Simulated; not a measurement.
# TiHCl (triplet): relaxing a cheap start

Where does this start of TiHCl (triplet) end when it is relaxed?

Computed with an electronic-structure code, Gaussian basis. Level: UKS PBE0/def2-TZVP.

## 1. The starting structure

3 atoms, charge 0, spin multiplicity 3.

Atoms are counted from 1 here; the program's logs count them from 0.

Bond lengths: Ti1–Cl2 2.109 Å, Ti1–H3 1.545 Å. Angles: Cl2–Ti1–H3 180.0°.

The start was built by rule and, where that kept it together, relaxed with GFN2-xTB. Sticks and bond lists go by distance. 

## 2. The run

Contents of in.yaml:

```yaml
crystal:
  periodic: [false, false, false]
  atoms:
    - {symbol: Ti, position_ang: [0.000000, 0.000000, -0.188093]}
    - {symbol: Cl, position_ang: [0.000000, 0.000000, 1.921004]}
    - {symbol: H, position_ang: [0.000000, 0.000000, -1.732911]}
basis:
  gaussian: {orbitals: def2-TZVP}
magnetization: {spin_polarized: true, initial_magnetization: 2}
hamiltonian: {xc: pbe0}
relax: {f_tol: 0.004, max_steps: 80}
```

Launch:

```sh
$ dft run in.yaml --threads 1 --pin off --events-out ev --progress --plain --max-ram 2176MiB
```

Log:

```text
Functional definition: PBE0
  name "PBE0"
  cite "Adamo & Barone, J. Chem. Phys. 110, 6158 (1999) doi:10.1063/1.478522"
  cite "Perdew, Burke & Ernzerhof, Phys. Rev. Lett. 77, 3865 (1996) doi:10.1103/PhysRevLett.77.3865"
  parent pbe
  parameter a = 0.25
  parameter kappa = 0.804
  parameter beta = 0.06672455060314922
  exchange = (1 - a)*pbe_x(kappa = kappa, mu = beta*pi^2/3) + a*exact_x
  correlation = pbe_c(beta = beta)
778 factors; their error is unknown
mean field evaluation 1: about -35641.0797 eV, gradient 1.7e1 eV
mean field evaluation 2: about -35641.6182 eV, gradient 1.6e1 eV
mean field evaluation 4: about -35642.8177 eV, gradient 1.5e0 eV
mean field evaluation 8: about -35643.1916 eV, gradient 9.9e-1 eV
mean field evaluation 16: about -35643.8454 eV, gradient 3.1e0 eV
mean field evaluation 32: about -35643.4320 eV, gradient 1.3e-1 eV
mean field -35643.89433530 eV, -1309.8889565230 hartree, gradient 1.4e-5 eV, S^2 2.008158; 5 other end points of the search recorded, 0 dependent functions left out
the calculation of the forces begins
reference -35643.89437297 eV, -1309.8889579072 hartree; 21, 19 occupied and 67, 69 virtual orbitals, 778 factors
relax step   1: F+E_penalty+E_count = -35643.89433530 eV  Δ(F+E_penalty+E_count) = +0.000e0 eV  max|allowed force component| = 3.865e0 eV/Å  Δτ_max = 0.0000 Å  (258 SCF iters, accepted)
these checks for a lower state are left out or cut short: starts, cluster_reference, orbital_swaps, neighbouring_geometries, increment
778 factors; their error is unknown
mean field evaluation 64: about -35644.2013 eV, gradient 5.0e0 eV
mean field -35644.49492260 eV, -1309.9110276991 hartree, gradient 1.4e-5 eV, S^2 2.009715; 0 other end points of the search recorded, 0 dependent functions left out
the calculation of the forces begins
reference -35644.49495978 eV, -1309.9110290656 hartree; 21, 19 occupied and 67, 69 virtual orbitals, 778 factors
relax step   2: F+E_penalty+E_count = -35644.49492260 eV  Δ(F+E_penalty+E_count) = -6.006e-1 eV  max|allowed force component| = 5.626e-1 eV/Å  Δτ_max = 0.1830 Å  (54 SCF iters, accepted)
these checks for a lower state are left out or cut short: starts, cluster_reference, orbital_swaps, neighbouring_geometries, increment
778 factors; their error is unknown
mean field -35644.51049769 eV, -1309.9116000732 hartree, gradient 1.0e-5 eV, S^2 2.010071; 0 other end points of the search recorded, 0 dependent functions left out
the calculation of the forces begins
reference -35644.51053464 eV, -1309.9116014308 hartree; 21, 19 occupied and 67, 69 virtual orbitals, 778 factors
relax step   3: F+E_penalty+E_count = -35644.51049769 eV  Δ(F+E_penalty+E_count) = -1.558e-2 eV  max|allowed force component| = 3.918e-2 eV/Å  Δτ_max = 0.0426 Å  (56 SCF iters, accepted)
these checks for a lower state are left out or cut short: starts, cluster_reference, orbital_swaps, neighbouring_geometries, increment
778 factors; their error is unknown
mean field evaluation 96: about -35644.5106 eV, gradient 2.7e-5 eV
mean field -35644.51060002 eV, -1309.9116038339 hartree, gradient 1.1e-5 eV, S^2 2.010039; 0 other end points of the search recorded, 0 dependent functions left out
the calculation of the forces begins
reference -35644.51063699 eV, -1309.9116051923 hartree; 21, 19 occupied and 67, 69 virtual orbitals, 778 factors
relax step   4: F+E_penalty+E_count = -35644.51060002 eV  Δ(F+E_penalty+E_count) = -1.023e-4 eV  max|allowed force component| = 7.000e-3 eV/Å  Δτ_max = 0.0035 Å  (53 SCF iters, accepted)
these checks for a lower state are left out or cut short: starts, cluster_reference, orbital_swaps, neighbouring_geometries, increment
778 factors; their error is unknown
mean field -35644.51060116 eV, -1309.9116038757 hartree, gradient 1.3e-5 eV, S^2 2.010038; 0 other end points of the search recorded, 0 dependent functions left out
the calculation of the forces begins
reference -35644.51063813 eV, -1309.9116052342 hartree; 21, 19 occupied and 67, 69 virtual orbitals, 778 factors
relax step   5: F+E_penalty+E_count = -35644.51060116 eV  Δ(F+E_penalty+E_count) = -1.139e-6 eV  max|allowed force component| = 2.053e-3 eV/Å  Δτ_max = 0.0002 Å  (46 SCF iters, accepted)
778 factors; their error is unknown
mean field evaluation 128: about -35644.0748 eV, gradient 8.1e-2 eV
mean field evaluation 160: about -35644.4107 eV, gradient 6.7e-1 eV
mean field -35644.51060116 eV, -1309.9116038757 hartree, gradient 1.3e-5 eV, S^2 2.010038; 5 other end points of the search recorded, 0 dependent functions left out
the calculation of the forces begins
reference -35644.51063813 eV, -1309.9116052342 hartree; 21, 19 occupied and 67, 69 virtual orbitals, 778 factors
Total energy: -35644.51063813 eV, -1309.9116052342 hartree
Atom 0 at    -0.000000    -0.000000    -0.149914 Å, force    -0.000000     0.000000     0.002053 eV/Å
Atom 1 at     0.000000     0.000000     2.105016 Å, force     0.000000    -0.000000    -0.001617 eV/Å
Atom 2 at     0.000000     0.000000    -1.955101 Å, force    -0.000000    -0.000000    -0.000436 eV/Å
Dipole moment:     0.000000     0.000000    -0.091485 e Å
```

Run time: 85 s. Hardware: 1 thread of Arm Neoverse V1, shared host; peak memory 0.29 GiB.

Relaxation path:

```csv
step,energy from step 1 (eV),largest force component (eV/Å)
1,0.0000,3.8646
2,-0.6006,0.5626
3,-0.6162,0.0392
4,-0.6163,0.0070
5,-0.6163,0.0021
```

Close pairs (by a distance rule), those that changed most:

```csv
bond,before (Å),after (Å),change (Å)
Ti1–H3,1.545,1.805,+0.260
Ti1–Cl2,2.109,2.255,+0.146
```

Mulliken charges at the end point, from the report:

```csv
atom,value (e)
Ti1,0.66
Cl2,-0.44
H3,-0.22
```

At the end: Bond lengths: Ti1–Cl2 2.255 Å, Ti1–H3 1.805 Å. Angles: Cl2–Ti1–H3 180.0°.

## 3. Results

```
                  quantity           value
                     steps               5
             energy gained        0.616 eV
shift from the start (rms)         0.168 Å
              total energy  -35644.5106 eV
             dipole moment          0.44 D
                      ⟨S²⟩           2.010
```

In words: The bonds of the start are those of the end. Ti1–H3 went from 1.545 to 1.805 Å. No vibrations were run, so this is a stationary point, not a proven minimum, and this spin need not be the ground state's.
